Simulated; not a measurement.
# VBrO: energy against volume, part 2 of 2

This session on VBrO sets out to follow the energy without spin against volume.

DFT PBE+U, scalar-relativistic, plane waves, PAW.

### 5 V/V0 = 1.1, start: no spin polarisation

input.yaml

```yaml
crystal:
  lattice:
    - [3.4891067902, 0.0, 0.0]
    - [0.0, 3.8968574358, 0.0]
    - [0.0, 0.0, 8.6969599727]
  atoms:
    - { symbol: V, position: [0.5, 0.5, 0.104] }
    - { symbol: V, position: [0.0, 0.0, 0.896] }
    - { symbol: Br, position: [0.0, 0.5, 0.328] }
    - { symbol: Br, position: [0.5, 0.0, 0.672] }
    - { symbol: O, position: [0.0, 0.5, 0.963] }
    - { symbol: O, position: [0.5, 0.0, 0.037] }
basis:
  ecutwfc: 420
kpoints:
  mp_grid: { grid: [8, 8, 4] }
hamiltonian:
  xc: pbe
  hubbard: { sites: [{ species: V, l: d, u_eff: 3.25 }] }
scf:
  occupations: { method: gaussian, width: 0.02 }
output:
  forces: true
  stress: true
  eigenvalues: true
```

Run with:

```
dft run input.yaml --threads 1 --pin off --max-ram 2560MiB --backend cpu --events-out ev --progress --plain --runs-dir out
```

Output:

```text
Warning: RAYON_NUM_THREADS=1 ignored (pool sized by the plan → 1); use --threads N
V: projections on atomic orbitals take those of the free atom [Ne] 3s2 3p6 3d3 4s2, of charge +0.00 (hamiltonian.pseudopotentials.projection_atoms); the dataset's partial waves leave at most 5.8e-7 of an orbital's norm unspanned inside its sphere
Br: projections on atomic orbitals take those of the free atom [Ar 3d10] 4s2 4p5, of charge +0.00 (hamiltonian.pseudopotentials.projection_atoms); the dataset's partial waves leave at most 2.8e-6 of an orbital's norm unspanned inside its sphere
O: projections on atomic orbitals take those of the free atom [He] 2s2 2p4, of charge +0.00 (hamiltonian.pseudopotentials.projection_atoms); the dataset's partial waves leave at most 1.9e-8 of an orbital's norm unspanned inside its sphere
Engine: dft, aarch64-unknown-linux-gnu
Pseudopotentials: kind: paw
Pseudopotential: V, paw, valence charge 13, recommended cutoff 420 eV (normal), V.paw
Pseudopotential: Br, paw, valence charge 7, recommended cutoff 420 eV (normal), Br.paw
Pseudopotential: O, paw, valence charge 6, recommended cutoff 420 eV (normal), O.paw
Functional definition: PBE
  parameter kappa = 0.804
  parameter beta = 0.06672455060314922
  exchange = pbe_x(kappa = kappa, mu = beta*pi^2/3)
  correlation = pbe_c(beta = beta)
Crystal: 6 atoms, lattice volume = 118.249 Å³
Basis set: ecut = 420 eV, 2315 PW (Γ), exchange–correlation on 48×54×120 points (8 copies of the dense FFT grid, shifted against one another)
Bands: 32, of which v1, the nominal top of the filled ones, is band 26 counted from 1 (25 counted from 0)
Symmetry: 8 space group operations
Space group: Pmmn (ITA 59), of the structure as read, at distance tolerance 4.9e-5 Å
k-points: 75 of 256
Non-local potential: V, projectors of the file, l = 0: 3, l = 1: 2, l = 2: 3, l = 3: 1
Non-local potential: Br, projectors of the file, l = 0: 2, l = 1: 2, l = 2: 2
Non-local potential: O, projectors of the file, l = 0: 2, l = 1: 2, l = 2: 1
PAW form: soft (Blöchl's): semilocal exchange-correlation on the pseudo side does not see the compensation charge
PAW one-centre angular grid: V, 590 points (default); XC on 64 Gauss nodes
PAW one-centre angular grid: Br, 110 points (default); XC on 64 Gauss nodes
PAW one-centre angular grid: O, 110 points (default); XC on 64 Gauss nodes
Initial density: superposition of atomic densities (chi_scale 0.1, normalization cell, long waves of neutral atoms under a Hubbard term (reshape's long-wave potential 0.37 eV rms, cloud 2.73 Å wide))
Initial wavefunctions: pseudopotential atomic-orbital guess
Functional: x = pbe(κ = 0.804, μ = 0.2195149727645171), c = pbe(β = 0.06672455060314922)
SCF iter   1: F=—  HF=-12526.407451 eV  |F-HF|=—  |Δ(HF+E_count)|=         —  Δρ=1.78e-1  dr2=9.96e1  ethr=3.10e-3  ⟨swp⟩=7.2  Hψ=10169  notcnv=0
preconditioner: auto → LDOS  [metal: Δε(μ)=0.001 eV  Ē_g=6.468 eV  σ=0.020 eV  W_gap=0.04  n_scr=26 (ndim 8)  ℏωp=20.5 eV  f_vac=0.067  D(μ)=18.06/eV (n_scr^D=284)  β→1.0]
SCF iter   2: F=—  HF=-12521.107553 eV  |F-HF|=—  |Δ(HF+E_count)|=    5.30e0  Δρ=1.20e-1  dr2=4.20e1  ethr=3.10e-3  ⟨swp⟩=3.0  Hψ=5843  notcnv=0  defer=88
SCF iter   3: F=—  HF=-12519.663482 eV  |F-HF|=—  |Δ(HF+E_count)|=    1.44e0  Δρ=8.17e-2  dr2=3.63e0  ethr=3.10e-3  ⟨swp⟩=3.1  Hψ=5058  notcnv=0  defer=88
SCF iter   4: F=—  HF=-12522.902472 eV  |F-HF|=—  |Δ(HF+E_count)|=    3.24e0  Δρ=7.81e-2  dr2=2.96e0  ethr=3.10e-3  ⟨swp⟩=3.1  Hψ=5513  notcnv=0  defer=121
SCF iter   5: F=—  HF=-12523.652767 eV  |F-HF|=—  |Δ(HF+E_count)|=   7.50e-1  Δρ=4.32e-2  dr2=1.87e0  ethr=3.10e-3  ⟨swp⟩=3.1  Hψ=5417  notcnv=0  defer=133
SCF iter   6: F=—  HF=-12523.635621 eV  |F-HF|=—  |Δ(HF+E_count)|=   1.71e-2  Δρ=3.05e-2  dr2=9.54e-1  ethr=3.10e-3  ⟨swp⟩=2.3  Hψ=4702  notcnv=0  defer=149
SCF iter   7: F=—  HF=-12523.506629 eV  |F-HF|=—  |Δ(HF+E_count)|=   1.29e-1  Δρ=8.08e-3  dr2=1.31e-1  ethr=1.83e-3  ⟨swp⟩=2.0  Hψ=4343  notcnv=0  defer=148
SCF iter   8: F=—  HF=-12523.496775 eV  |F-HF|=—  |Δ(HF+E_count)|=   9.85e-3  Δρ=4.49e-3  dr2=2.91e-2  ethr=2.52e-4  ⟨swp⟩=2.0  Hψ=3545  notcnv=0  defer=148
SCF iter   9: F=—  HF=-12523.492452 eV  |F-HF|=—  |Δ(HF+E_count)|=   4.32e-3  Δρ=1.08e-3  dr2=3.70e-3  ethr=5.59e-5  ⟨swp⟩=2.2  Hψ=3905  notcnv=0  defer=148
SCF iter  10: F=—  HF=-12523.492011 eV  |F-HF|=—  |Δ(HF+E_count)|=   4.41e-4  Δρ=3.33e-4  dr2=1.80e-4  ethr=7.11e-6  ⟨swp⟩=2.0  Hψ=3489  notcnv=0  defer=142
SCF iter  11: F=—  HF=-12523.491992 eV  |F-HF|=—  |Δ(HF+E_count)|=   1.86e-5  Δρ=1.73e-4  dr2=1.48e-5  ethr=3.46e-7  ⟨swp⟩=2.1  Hψ=3645  notcnv=0  defer=142
SCF iter  12: F=—  HF=-12523.491997 eV  |F-HF|=—  |Δ(HF+E_count)|=   4.62e-6  Δρ=7.54e-5  dr2=7.39e-6  ethr=2.85e-8  ⟨swp⟩=2.0  Hψ=3929  notcnv=0  defer=142
SCF iter  13: F=—  HF=-12523.491996 eV  |F-HF|=—  |Δ(HF+E_count)|=   8.90e-7  Δρ=1.15e-5  dr2=2.44e-7  ethr=1.42e-8  ⟨swp⟩=2.1  Hψ=3219  notcnv=0  defer=142
SCF iter  14: F=-12523.491996 eV  HF=-12523.491996 eV  |F-HF|=2.04e-8  |Δ(HF+E_count)|=   1.54e-8  Δρ=5.79e-6  dr2=3.10e-8  ethr=1.92e-10  ⟨swp⟩=11.5  Hψ=10808  notcnv=0
SCF 1 converged in 14 iterations: F = -12523.491996 eV  dr2 = 3.10e-8
SCF converged after 14 iterations
Free energy (F): -12523.491996 eV
Harris-Foulkes:  -12523.491996 eV  (|F-HF|=2.04e-8)
Internal energy: -12523.491996 eV  (E = F + TS)
E sigma→0 (E₀):  -12523.491996 eV
Fermi energy:    6.100130 eV
--- Per-component energies (eV) ---
  E_band       = -646.156916
  E_kinetic    = 1275.992430
  E_local      = -7120.705689  (includes V_loc(G=0)·N_el)
  E_nonlocal   = 144.673182
  E_hartree    = 3129.829921
  E_xc         = -932.174731
  E_vxc        = -718.921864  (∫ρ·V_xc dr)
  E_hubbard    = 3.672106  (on-site DFT+U / exact-exchange correction)
  E_vhub       = -3.453859  (the Hubbard potential's part of the band-sum identity)
  E_paw        = -7031.728580  (= ΣΔE_a)
  E_vpaw       = -483.417086  (= ΣTr[D̂ρ^β])
  E_aug_tail   = 0.005434  (compensation charges beyond the density's cutoff)
  E_ewald      = -1993.056070
  E_smearing   = -0.000000  (= −TS)
  E_closure    = 0.000000  (closes the sum)
  Σ components = -12523.491996   (vs F -12523.491996, Δ=0.00e0)
--- Forces (eV/Å), atoms counted from 1 ---
  atom   1  V      0.00000000     0.00000000     0.64200101
  atom   2  V      0.00000000    -0.00000000    -0.64200101
  atom   3  Br     0.00000000    -0.00000000    -1.01554488
  atom   4  Br     0.00000000     0.00000000     1.01554488
  atom   5  O      0.00000000    -0.00000000    -1.26985193
  atom   6  O      0.00000000     0.00000000     1.26985193
  max |Σ_I F_I| component: 2.22e-16 eV/Å
--- Stress (GPa, compression-positive) ---
       -0.232751       0.000000      -0.000000
        0.000000     -10.513140      -0.000000
       -0.000000      -0.000000      -3.954126
  P = ⅓ Tr σ = -4.9000 GPa (-49.000 kbar)
--- Band table (eV; the first three rows and the last of 75) ---
  k-point 0: bands = ["-59.4083", "-59.3927", "-34.2812", "-34.2254", "-32.8927", "-32.8468", "-32.4502", "-32.3843", "-13.5106", "-12.4210", "-8.6944", "-8.5402", "-0.2200", "-0.0361", "0.6361", "0.9205", "2.5311", "2.5823", "2.6395", "3.8095", "4.1560", "4.3750", "4.4157", "4.7162", "5.0888", "5.5245", "6.3651", "7.1806", "7.5338", "7.8852", "8.0896", "8.2131"]
  k-point 1: bands = ["-59.4083", "-59.3927", "-34.2812", "-34.2254", "-32.8927", "-32.8468", "-32.4502", "-32.3843", "-13.5105", "-12.4210", "-8.7113", "-8.5220", "-0.2201", "-0.0841", "0.6362", "0.9618", "2.5797", "2.6395", "2.6772", "3.6317", "4.1485", "4.4241", "4.4246", "4.6655", "5.0857", "5.5242", "6.3651", "7.1806", "7.4774", "7.8560", "8.1191", "8.2583"]
  k-point 2: bands = ["-59.4083", "-59.3927", "-34.2812", "-34.2254", "-32.8927", "-32.8468", "-32.4502", "-32.3843", "-13.5104", "-12.4210", "-8.7255", "-8.5065", "-0.2203", "-0.1276", "0.6362", "0.9976", "2.5772", "2.6394", "2.9198", "3.3592", "4.1415", "4.4332", "4.5335", "4.5547", "5.0826", "5.5244", "6.3651", "7.1806", "7.4336", "7.8322", "8.1432", "8.2904"]
  k-point 74: bands = ["-59.3968", "-59.3968", "-34.2723", "-34.2723", "-32.9085", "-32.9085", "-32.4077", "-32.4077", "-12.6192", "-12.6192", "-8.0856", "-8.0856", "-0.7386", "-0.7386", "1.5199", "1.5199", "1.7835", "1.7835", "2.0802", "2.0802", "3.3033", "3.3033", "3.6240", "3.6240", "5.4172", "5.4172", "7.1222", "7.1222", "7.4097", "7.4097", "8.5619", "8.5619"]
Occupation matrices written to <dir>
```

Wall time 25 s (1 thread of Arm Neoverse V2, shared host); peak memory 0.68 GiB.

Read-out: -2087.2487 eV/atom at zero smearing, pressure -4.90 GPa, largest force 1.270 eV/Å and a gap of 0.53 eV on the mesh.

### 6 V/V0 = 1.18, start: no spin polarisation

Changes to input.yaml since step 5:

```diff
@@ -2,5 +2,5 @@
   lattice:
-    - [3.4891067902, 0.0, 0.0]
-    - [0.0, 3.8968574358, 0.0]
-    - [0.0, 0.0, 8.6969599727]
+    - [3.5717197018, 0.0, 0.0]
+    - [0.0, 3.9891248149, 0.0]
+    - [0.0, 0.0, 8.9028812093]
   atoms:
```

Run with:

```
dft run input.yaml --threads 1 --pin off --max-ram 2560MiB --backend cpu --events-out ev --progress --plain --runs-dir out
```

Output:

```text
Warning: RAYON_NUM_THREADS=1 ignored (pool sized by the plan → 1); use --threads N
V: projections on atomic orbitals take those of the free atom [Ne] 3s2 3p6 3d3 4s2, of charge +0.00 (hamiltonian.pseudopotentials.projection_atoms); the dataset's partial waves leave at most 5.8e-7 of an orbital's norm unspanned inside its sphere
Br: projections on atomic orbitals take those of the free atom [Ar 3d10] 4s2 4p5, of charge +0.00 (hamiltonian.pseudopotentials.projection_atoms); the dataset's partial waves leave at most 2.8e-6 of an orbital's norm unspanned inside its sphere
O: projections on atomic orbitals take those of the free atom [He] 2s2 2p4, of charge +0.00 (hamiltonian.pseudopotentials.projection_atoms); the dataset's partial waves leave at most 1.9e-8 of an orbital's norm unspanned inside its sphere
[... 10 set-up lines as earlier in the session ...]
Crystal: 6 atoms, lattice volume = 126.849 Å³
Basis set: ecut = 420 eV, 2451 PW (Γ), exchange–correlation on 48×54×120 points (8 copies of the dense FFT grid, shifted against one another)
Bands: 32, of which v1, the nominal top of the filled ones, is band 26 counted from 1 (25 counted from 0)
[... 1 set-up line as earlier in the session ...]
Space group: Pmmn (ITA 59), of the structure as read, at distance tolerance 5.0e-5 Å
k-points: 75 of 256
[... 7 set-up lines as earlier in the session ...]
Initial density: superposition of atomic densities (chi_scale 0.1, normalization cell, long waves of neutral atoms under a Hubbard term (reshape's long-wave potential 0.38 eV rms, cloud 2.73 Å wide))
[... 2 set-up lines as earlier in the session ...]
SCF iter   1: F=—  HF=-12525.658392 eV  |F-HF|=—  |Δ(HF+E_count)|=         —  Δρ=1.82e-1  dr2=1.06e2  ethr=3.10e-3  ⟨swp⟩=7.1  Hψ=10062  notcnv=0
preconditioner: auto → LDOS  [metal: Δε(μ)=0.004 eV  Ē_g=6.087 eV  σ=0.020 eV  W_gap=0.12  n_scr=26 (ndim 8)  ℏωp=19.8 eV  f_vac=0.085  D(μ)=17.48/eV (n_scr^D=264)  β→1.0]
SCF iter   2: F=—  HF=-12520.134915 eV  |F-HF|=—  |Δ(HF+E_count)|=    5.52e0  Δρ=1.24e-1  dr2=4.88e1  ethr=3.10e-3  ⟨swp⟩=3.0  Hψ=5885  notcnv=0  defer=88
SCF iter   3: F=—  HF=-12518.483602 eV  |F-HF|=—  |Δ(HF+E_count)|=    1.65e0  Δρ=8.07e-2  dr2=2.38e0  ethr=3.10e-3  ⟨swp⟩=3.6  Hψ=5436  notcnv=0  defer=89
SCF iter   4: F=—  HF=-12522.472822 eV  |F-HF|=—  |Δ(HF+E_count)|=    3.99e0  Δρ=9.14e-2  dr2=4.88e0  ethr=3.10e-3  ⟨swp⟩=2.9  Hψ=5421  notcnv=0  defer=117
SCF iter   5: F=—  HF=-12523.618711 eV  |F-HF|=—  |Δ(HF+E_count)|=    1.15e0  Δρ=6.65e-2  dr2=5.32e0  ethr=3.10e-3  ⟨swp⟩=3.5  Hψ=5706  notcnv=0  defer=128
SCF iter   6: F=—  HF=-12523.163340 eV  |F-HF|=—  |Δ(HF+E_count)|=   4.55e-1  Δρ=2.70e-2  dr2=7.13e-1  ethr=3.10e-3  ⟨swp⟩=2.6  Hψ=4822  notcnv=0  defer=146
SCF iter   7: F=—  HF=-12523.104195 eV  |F-HF|=—  |Δ(HF+E_count)|=   5.91e-2  Δρ=7.05e-3  dr2=6.81e-2  ethr=1.37e-3  ⟨swp⟩=2.0  Hψ=4355  notcnv=0  defer=143
SCF iter   8: F=—  HF=-12523.106065 eV  |F-HF|=—  |Δ(HF+E_count)|=   1.87e-3  Δρ=3.21e-3  dr2=1.42e-2  ethr=1.31e-4  ⟨swp⟩=2.0  Hψ=3612  notcnv=0  defer=143
SCF iter   9: F=—  HF=-12523.105050 eV  |F-HF|=—  |Δ(HF+E_count)|=   1.02e-3  Δρ=1.00e-3  dr2=1.26e-3  ethr=2.73e-5  ⟨swp⟩=2.1  Hψ=3623  notcnv=0  defer=143
SCF iter  10: F=—  HF=-12523.104902 eV  |F-HF|=—  |Δ(HF+E_count)|=   1.48e-4  Δρ=2.28e-4  dr2=1.85e-4  ethr=2.42e-6  ⟨swp⟩=2.0  Hψ=3433  notcnv=0  defer=143
SCF iter  11: F=—  HF=-12523.104895 eV  |F-HF|=—  |Δ(HF+E_count)|=   7.14e-6  Δρ=1.90e-4  dr2=7.56e-5  ethr=3.56e-7  ⟨swp⟩=2.1  Hψ=3416  notcnv=0  defer=143
SCF iter  12: F=—  HF=-12523.104884 eV  |F-HF|=—  |Δ(HF+E_count)|=   1.04e-5  Δρ=5.75e-5  dr2=3.01e-6  ethr=1.45e-7  ⟨swp⟩=2.0  Hψ=3036  notcnv=0  defer=143
SCF iter  13: F=—  HF=-12523.104885 eV  |F-HF|=—  |Δ(HF+E_count)|=   9.49e-7  Δρ=1.24e-5  dr2=1.99e-7  ethr=5.79e-9  ⟨swp⟩=2.0  Hψ=3933  notcnv=0  defer=143
SCF iter  14: F=-12523.104885 eV  HF=-12523.104885 eV  |F-HF|=2.10e-8  |Δ(HF+E_count)|=   2.92e-8  Δρ=4.24e-6  dr2=2.60e-8  ethr=1.92e-10  ⟨swp⟩=11.2  Hψ=10188  notcnv=0
SCF 1 converged in 14 iterations: F = -12523.104885 eV  dr2 = 2.60e-8
SCF converged after 14 iterations
Free energy (F): -12523.104885 eV
Harris-Foulkes:  -12523.104885 eV  (|F-HF|=2.10e-8)
Internal energy: -12523.104885 eV  (E = F + TS)
E sigma→0 (E₀):  -12523.104885 eV
Fermi energy:    5.176339 eV
--- Per-component energies (eV) ---
  E_band       = -684.319884
  E_kinetic    = 1269.169099
  E_local      = -7168.396686  (includes V_loc(G=0)·N_el)
  E_nonlocal   = 144.107393
  E_hartree    = 3136.234042
  E_xc         = -929.949236
  E_vxc        = -715.876468  (∫ρ·V_xc dr)
  E_hubbard    = 3.547202  (on-site DFT+U / exact-exchange correction)
  E_vhub       = -3.572597  (the Hubbard potential's part of the band-sum identity)
  E_paw        = -7030.864832  (= ΣΔE_a)
  E_vpaw       = -482.237108  (= ΣTr[D̂ρ^β])
  E_aug_tail   = 0.005355  (compensation charges beyond the density's cutoff)
  E_ewald      = -1946.957222
  E_smearing   = -0.000000  (= −TS)
  E_closure    = 0.000000  (closes the sum)
  Σ components = -12523.104885   (vs F -12523.104885, Δ=0.00e0)
--- Forces (eV/Å), atoms counted from 1 ---
  atom   1  V      0.00000000     0.00000000     0.31757538
  atom   2  V      0.00000000     0.00000000    -0.31757538
  atom   3  Br     0.00000000     0.00000000    -1.37583855
  atom   4  Br     0.00000000     0.00000000     1.37583855
  atom   5  O      0.00000000     0.00000000    -0.99465149
  atom   6  O      0.00000000     0.00000000     0.99465149
  max |Σ_I F_I| component: 0.00e0 eV/Å
--- Stress (GPa, compression-positive) ---
       -5.380754       0.000000       0.000000
        0.000000     -14.501186       0.000000
        0.000000       0.000000      -7.794178
  P = ⅓ Tr σ = -9.2254 GPa (-92.254 kbar)
--- Band table (eV; the first three rows and the last of 75) ---
  k-point 0: bands = ["-60.3927", "-60.3819", "-35.2471", "-35.2058", "-33.8513", "-33.8172", "-33.4107", "-33.3623", "-13.9528", "-12.9617", "-9.2847", "-9.1565", "-0.6940", "-0.4815", "0.1633", "0.4325", "1.9446", "1.9573", "1.9910", "3.0552", "3.4687", "3.6241", "3.6975", "3.9217", "4.1431", "4.5792", "5.5076", "6.2161", "6.3904", "6.8702", "7.0531", "7.0695"]
  k-point 1: bands = ["-60.3927", "-60.3819", "-35.2472", "-35.2058", "-33.8513", "-33.8172", "-33.4107", "-33.3623", "-13.9527", "-12.9617", "-9.2972", "-9.1432", "-0.6940", "-0.5210", "0.1632", "0.4679", "1.9571", "1.9887", "2.0760", "2.8983", "3.4619", "3.6672", "3.7053", "3.8776", "4.1403", "4.5762", "5.5076", "6.2161", "6.3376", "6.8479", "7.0757", "7.1030"]
  k-point 2: bands = ["-60.3927", "-60.3819", "-35.2471", "-35.2058", "-33.8513", "-33.8172", "-33.4106", "-33.3623", "-13.9527", "-12.9617", "-9.3077", "-9.1318", "-0.6938", "-0.5570", "0.1633", "0.4991", "1.9571", "1.9866", "2.3021", "2.6477", "3.4555", "3.7128", "3.7638", "3.7799", "4.1377", "4.5739", "5.5076", "6.2160", "6.2951", "6.8294", "7.0947", "7.1275"]
  k-point 74: bands = ["-60.3847", "-60.3847", "-35.2394", "-35.2394", "-33.8621", "-33.8621", "-33.3799", "-33.3799", "-13.1742", "-13.1742", "-8.7760", "-8.7760", "-1.1709", "-1.1709", "0.9793", "0.9793", "1.2292", "1.2292", "1.5236", "1.5236", "2.6515", "2.6515", "2.9946", "2.9946", "4.4360", "4.4360", "6.2091", "6.2091", "6.4180", "6.4180", "7.4061", "7.4061"]
Occupation matrices written to <dir>
```

It took 26 s on 1 thread of Arm Neoverse V2, shared host; peak memory 0.69 GiB.

Read-out: -2087.1841 eV/atom at zero smearing, pressure -9.23 GPa, largest force 1.376 eV/Å and a gap of 0.66 eV on the mesh.

### 7 What the volume changes

The cell is scaled evenly at fixed fractional positions; V0 is the volume of the base cell. Start: no spin polarisation.

```tsv
V/V0	energy above the lowest (meV/atom)	pressure (GPa)
0.96	34.8	8.7
1.00	7.50	3.7
1.04	0.00	-0.3
1.10	18.1	-4.9
1.18	82.6	-9.2
```

### 8 Summary of results

The summary covers parts 1 to 2.

```
                                  quantity        value
lowest point, start “no spin polarisation”  V/V0 = 1.04
```

**Reading.** For the start “no spin polarisation” the lowest point lies at V/V0 = 1.04. The pressure passes through zero near V/V0 = 1.037, about 18.59 Å³/atom. The base cell is magnetic, so this curve without spin is not the ground state's. 
